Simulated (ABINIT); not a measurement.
# YbB2 (P6/mmm) in ABINIT: reference runs

Reference runs on YbB2: the cell as given.

All numbers are computed with ABINIT 10.8.3 (patched build); they aren't measurements. Logs are shortened: lines on timing, memory, paths and dates and some standing lists are left out, and cuts for length are marked. The log counts tension as positive stress, the text compression.

### Step 1. Starting point

It takes space group P6/mmm (No. 191, hexagonal). The conventional cell has a = 3.250 Å, b = 3.250 Å, c = 3.732 Å, α = 90.00°, β = 90.00°, γ = 120.00°. Yb (site symmetry 6/mmm) has 12 B at 2.65 Å as nearest neighbours. B (site symmetry -6m2) is surrounded by 3 B at 1.88 Å.

### Step 2. Single point, PBE, collinear spin, ferromagnetic start

run.abi reads:

```
# Pseudopotentials
pp_dirpath "./"
pseudos "Yb.GGA_PBE-JTH.xml, B.GGA_PBE-JTH.xml"

# Structure
structure "poscar:POSCAR"
natom 3

# Plane-wave basis
ecut 544.227725 eV
pawecutdg 40.0

# k points
kptopt 1
ngkpt 9 9 7
nshiftk 1
shiftk 0.0 0.0 0.0

# Exchange and correlation
ixc 11

# Bands and occupations
nband 23
occopt 3
tsmear 0.05 eV

# Spin
nsppol 2
spinat
     0.0000000000     0.0000000000     1.0000000000
     0.0000000000     0.0000000000     0.0000000000
     0.0000000000     0.0000000000     0.0000000000

# SCF cycle
nstep 100
tolvrs 1.0e-9

# Output
iomode 3
prtwf 0
prteig 0
prtebands 0
enunit 1
prtden 1
prtvha 1
prtvclmb 1
prtpot 1
```

POSCAR reads:

```
YbB2
1.0
    3.2503000000      0.0000000000      0.0000000000
   -1.6251500000      2.8148423699      0.0000000000
    0.0000000000      0.0000000000      3.7315000000
Yb B
1 2
Direct
    0.0000000000      0.0000000000      0.0000000000  Yb
    0.6666666667      0.3333333333      0.5000000000  B
    0.3333333333      0.6666666667      0.5000000000  B
```

Potentials or basis: JTH PAW PBE v2.0.

Command:

```bash
$ abinit run.abi > log 2>&1
```

run.abo:

```text
.Version 10.8.3 of ABINIT
 Symmetries : space group P6/m m m (#191); Bravais hP (primitive hexag.)
================================================================================
 Values of the parameters that define the memory need of the present run
     intxc =       0    ionmov =       0      iscf =      17    lmnmax =      32
     lnmax =       8     mgfft =      30  mpssoang =       4    mqgrid =    3001
     natom =       3  nloc_mem =       2    nspden =       2   nspinor =       1
    nsppol =       2      nsym =      24    n1xccc =       1    ntypat =       2
    occopt =       3   xclevel =       2
       mpw =         993          nfft =       21870          nkpt =          48
 PAW method is used; the additional fine FFT grid is defined by:
   mgfftf=        45    nfftf =     58320
================================================================================
================================================================================

--------------------------------------------------------------------------------
------------- Echo of variables that govern the present computation ------------
--------------------------------------------------------------------------------
 -outvars: echo values of preprocessed input variables --------
            acell      1.0000000000E+00  1.0000000000E+00  1.0000000000E+00 Bohr
              amu      1.73040000E+02  1.08110000E+01
             ecut      2.00000000E+01 Hartree
           enunit           1
              ixc          11
         kptrlatt        9    0    0      0    9    0      0    0    7
          kptrlen      4.93605913E+01
            natom           3
            nband          23
            ngfft          27      27      30
          ngfftdg          36      36      45
             nkpt          48
           nspden           2
           nsppol           2
            nstep         100
             nsym          24
           ntypat           2
           occopt           3
        pawecutdg      4.00000000E+01 Hartree
         pawxcdev           0
        prtebands           0
           prteig           0
           prtpot           1
         prtvclmb           1
           prtvha           1
            prtwf           0
            rprim      6.1421768270E+00  0.0000000000E+00  0.0000000000E+00
                      -3.0710884135E+00  5.3192811667E+00  0.0000000000E+00
                       0.0000000000E+00  0.0000000000E+00  7.0515130388E+00
          spgroup         191
           spinat      0.0000000000E+00  0.0000000000E+00  1.0000000000E+00
                       0.0000000000E+00  0.0000000000E+00  0.0000000000E+00
                       0.0000000000E+00  0.0000000000E+00  0.0000000000E+00
           tolvrs      1.00000000E-09
           tsmear      1.83746611E-03 Hartree
            typat      1  2  2
           useylm           1
           xangst      0.0000000000E+00  0.0000000000E+00  0.0000000000E+00
                       1.6251500000E+00  9.3828078997E-01  1.8657500000E+00
                      -1.0766256891E-16  1.8765615799E+00  1.8657500000E+00
            xcart      0.0000000000E+00  0.0000000000E+00  0.0000000000E+00
                       3.0710884135E+00  1.7730937222E+00  3.5257565194E+00
                      -2.0345276925E-16  3.5461874445E+00  3.5257565194E+00
             xred      0.0000000000E+00  0.0000000000E+00  0.0000000000E+00
                       6.6666666667E-01  3.3333333333E-01  5.0000000000E-01
                       3.3333333333E-01  6.6666666667E-01  5.0000000000E-01
            znucl       70.00000    5.00000

================================================================================

 chkinp: Checking input parameters for consistency.

================================================================================
== DATASET  1 ==================================================================

--- !DatasetInfo
iteration_state: {dtset: 1, }
dimensions: {natom: 3, nkpt: 48, mband: 23, nsppol: 2, nspinor: 1, nspden: 2, mpw: 993, }
cutoff_energies: {ecut:  20.0, pawecutdg:  40.0, }
electrons: {nelect:   3.00000000E+01, charge:   0.00000000E+00, occopt:   3.00000000E+00, tsmear:   1.83746611E-03, }
meta: {optdriver: 0, ionmov: 0, optcell: 0, iscf: 17, paral_kgb: 0, }
...

 Exchange-correlation functional for the present dataset will be:
  GGA: Perdew-Burke-Ernzerhof functional - ixc=11
  J.P.Perdew, K.Burke, M.Ernzerhof, PRL 77, 3865 (1996)

 Real(R)+Recip(G) space primitive vectors, cartesian coordinates (Bohr,Bohr^-1):
[... 129 lines left out ...]
- [  7.30643576E-30,   8.43674530E-30,  -0.00000000E+00, ]
- [ -1.46128715E-29,  -2.95286086E-29,  -0.00000000E+00, ]
force_length_stats: {min:   1.11607650E-29, max:   3.29465436E-29, mean:   2.21429462E-29, }
...

 Integrated electronic and magnetization densities in atomic spheres:
 ------------------------------------------------------------------------------------------------------------
 Radius=ratsph(iatom), smearing ratsm=  0.0000. Diff(up-dn)=approximate z local magnetic moment.
    Atom    Radius    up_density   dn_density  Total(up+dn)  Diff(up-dn)
    1 Yb   2.50225    11.011626    11.011604     22.023230     0.000023
    2  B   1.70617     0.874103     0.874103      1.748206     0.000001
    3  B   1.70617     0.874103     0.874103      1.748206     0.000001
 ------------------------------------------------------------------------------------------------------------
  Sum:                12.759833    12.759809     25.519641     0.000024
 Total magnetization (from the atomic spheres):                0.000024
 Total magnetization (exact up - dn):                          0.000023

================================================================================

 ----iterations are completed or convergence reached----

 Mean square residual over all n,k,spin=   60.587E-09; max=  58.425E-06
 reduced coordinates (array xred) for    3 atoms
       0.000000000000      0.000000000000      0.000000000000
       0.666666666667      0.333333333333      0.500000000000
       0.333333333333      0.666666666667      0.500000000000
 rms dE/dt=  8.3958E-29; max dE/dt=  2.0195E-28; dE/dt below (all hartree)
    1       0.000000000000      0.000000000000      0.000000000000
    2       0.000000000000      0.000000000000      0.000000000000
    3       0.000000000000      0.000000000000      0.000000000000

 cartesian coordinates (angstrom) at end:
    1      0.00000000000000     0.00000000000000     0.00000000000000
    2      1.62515000000000     0.93828078996667     1.86575000000000
    3     -0.00000000000000     1.87656157993333     1.86575000000000

 cartesian forces (hartree/bohr) at end:
    1      0.00000000000000     0.00000000000000    -0.00000000000000
    2      0.00000000000000     0.00000000000000    -0.00000000000000
    3     -0.00000000000000    -0.00000000000000    -0.00000000000000
 frms,max,avg= 1.3777147E-29 2.9528609E-29   0.000E+00  0.000E+00  0.000E+00 h/b

 cartesian forces (eV/Angstrom) at end:
    1      0.00000000000000     0.00000000000000    -0.00000000000000
    2      0.00000000000000     0.00000000000000    -0.00000000000000
    3     -0.00000000000000    -0.00000000000000    -0.00000000000000
 frms,max,avg= 7.0844940E-28 1.5184221E-27   0.000E+00  0.000E+00  0.000E+00 e/A
 length scales=  1.000000000000  1.000000000000  1.000000000000 bohr
              =  0.529177210544  0.529177210544  0.529177210544 angstroms
 Fermi (or HOMO) energy (eV) =   5.05882   Average Vxc (eV)= -11.70016
 Eigenvalues (   eV  ) for nkpt=  48  k points, SPIN UP:
 kpt#   1, nband= 23, wtk=  0.00176, kpt=  0.0000  0.0000  0.0000 (reduced coord)
 -46.00638  -18.17689  -17.80664  -17.80664   -6.11223    3.61380    4.35700    4.44375
   4.44375    4.59341    4.59341    4.64356    4.64356    4.72351    4.76446    5.24683
  11.34050   11.79022   11.79022   11.83539   11.83539   12.40896   12.40896
 prteigrs : prtvol=0 or 1, do not print more k-points.

 Eigenvalues (   eV  ) for nkpt=  48  k points, SPIN DOWN:
 kpt#   1, nband= 23, wtk=  0.00176, kpt=  0.0000  0.0000  0.0000 (reduced coord)
 -46.00638  -18.17688  -17.80663  -17.80663   -6.11223    3.61381    4.35702    4.44376
   4.44376    4.59343    4.59343    4.64358    4.64358    4.72353    4.76445    5.24684
  11.34050   11.79022   11.79022   11.83539   11.83539   12.40896   12.40896
 prteigrs : prtvol=0 or 1, do not print more k-points.

--- !EnergyTerms
iteration_state     : {dtset: 1, }
comment             : Components of total free energy in Hartree
kinetic             :  1.44957574613509E+01
hartree             :  6.00640602392450E+01
xc                  : -7.14038831873767E+00
Ewald energy        : -1.55055448603251E+02
psp_core            :  1.34410021171730E+01
local_psp           : -1.26808558555597E+02
PAW spherical_terms : -5.26163363603294E+01
internal            : -2.53619912020145E+02
'-kT*entropy'       : -1.17481027578275E-03
total_energy        : -2.53621086830421E+02
total_energy_eV     : -6.90138135386808E+03
...

--- !EnergyTermsDC
iteration_state     : {dtset: 1, }
comment             : '"Double-counting" decomposition of free energy'
band_energy         : -4.80979134813070E+00
Ewald energy        : -1.55055448603251E+02
psp_core            :  1.34410021171730E+01
xc_dc               : -5.80160885663533E+01
PAW spherical_terms : -4.91795865526355E+01
internal            : -2.53619912953197E+02
'-kT*entropy'       : -1.17481027578275E-03
total_energy_dc     : -2.53621087763473E+02
total_energy_dc_eV  : -6.90138137925771E+03
...

--- !EnergyTermsWithPAWCore
iteration_state     : {dtset: 1, }
comment             : 'Components of total free energy, including PAW core contributions'
Total energy        : -1.41095938540272E+04
Total energy DC     : -1.41095938549602E+04
Total energy (eV)   : -3.83941608135853E+05
Total energy DC (eV): -3.83941608161243E+05
...

 Cartesian components of stress tensor (hartree/bohr^3)
  sigma(1 1)= -7.09295624E-05  sigma(3 2)=  0.00000000E+00
  sigma(2 2)= -7.09295616E-05  sigma(3 1)=  0.00000000E+00
  sigma(3 3)= -4.05369913E-04  sigma(2 1)=  0.00000000E+00

-Cartesian components of stress tensor (GPa)         [Pressure=  5.3667E+00 GPa]
- sigma(1 1)= -2.08681977E+00  sigma(3 2)=  0.00000000E+00
- sigma(2 2)= -2.08681975E+00  sigma(3 1)=  0.00000000E+00
- sigma(3 3)= -1.19263946E+01  sigma(2 1)=  0.00000000E+00

== END DATASET(S) ==============================================================
================================================================================

 -outvars: echo values of variables after computation  --------
            acell      1.0000000000E+00  1.0000000000E+00  1.0000000000E+00 Bohr
           etotal     -2.5362108776E+02
            fcart      7.3064357555E-30  2.1091863252E-29 -0.0000000000E+00
                       7.3064357555E-30  8.4367453006E-30 -0.0000000000E+00
                      -1.4612871511E-29 -2.9528608552E-29 -0.0000000000E+00
            rprim      6.1421768270E+00  0.0000000000E+00  0.0000000000E+00
                      -3.0710884135E+00  5.3192811667E+00  0.0000000000E+00
                       0.0000000000E+00  0.0000000000E+00  7.0515130388E+00
           strten     -7.0929562408E-05 -7.0929561557E-05 -4.0536991344E-04
                       0.0000000000E+00  0.0000000000E+00  0.0000000000E+00
           xangst      0.0000000000E+00  0.0000000000E+00  0.0000000000E+00
                       1.6251500000E+00  9.3828078997E-01  1.8657500000E+00
                      -1.0766256891E-16  1.8765615799E+00  1.8657500000E+00
             xred      0.0000000000E+00  0.0000000000E+00  0.0000000000E+00
                       6.6666666667E-01  3.3333333333E-01  5.0000000000E-01
                       3.3333333333E-01  6.6666666667E-01  5.0000000000E-01
 Calculation completed.
```

Run time: 4.9 min. Hardware: 1 thread of Arm Neoverse V1, shared host; peak memory 0.21 GiB.

What came out:

```
Free energy                                           : -6901.3814 eV
Pressure                                              : 5.4 GPa
Band gap on the k mesh                                : none (metal or under the smearing width)
Net moment                                            : 0.00 μB per cell
Valence electrons inside the program's atomic spheres : Yb 22.02; B 1.75
```

Levels at points of the mesh, in eV from the Fermi level:
Spin up:
| k point | band 11 | band 12 | band 13 | band 14 | band 15 | band 16 | band 17 | band 18 | band 19 | band 20 |
| --- | --- | --- | --- | --- | --- | --- | --- | --- | --- | --- |
| (0.00, 0.00, 0.00) | -0.47 | -0.42 | -0.42 | -0.34 | -0.29 | 0.19 | 6.28 | 6.73 | 6.73 | 6.78 |
Spin down:
```tsv
k point	band 12	band 13	band 14	band 15	band 16	band 17	band 18	band 19
(0.00, 0.00, 0.00)	-0.42	-0.42	-0.34	-0.29	0.19	6.28	6.73	6.73
```

Caveat: small starting moments can end in a higher magnetic state in this program; spin-orbit coupling is left out, which moves the levels of the heavy elements; without U or exact exchange the f levels are misplaced, which can close gaps and shift moments and volumes.
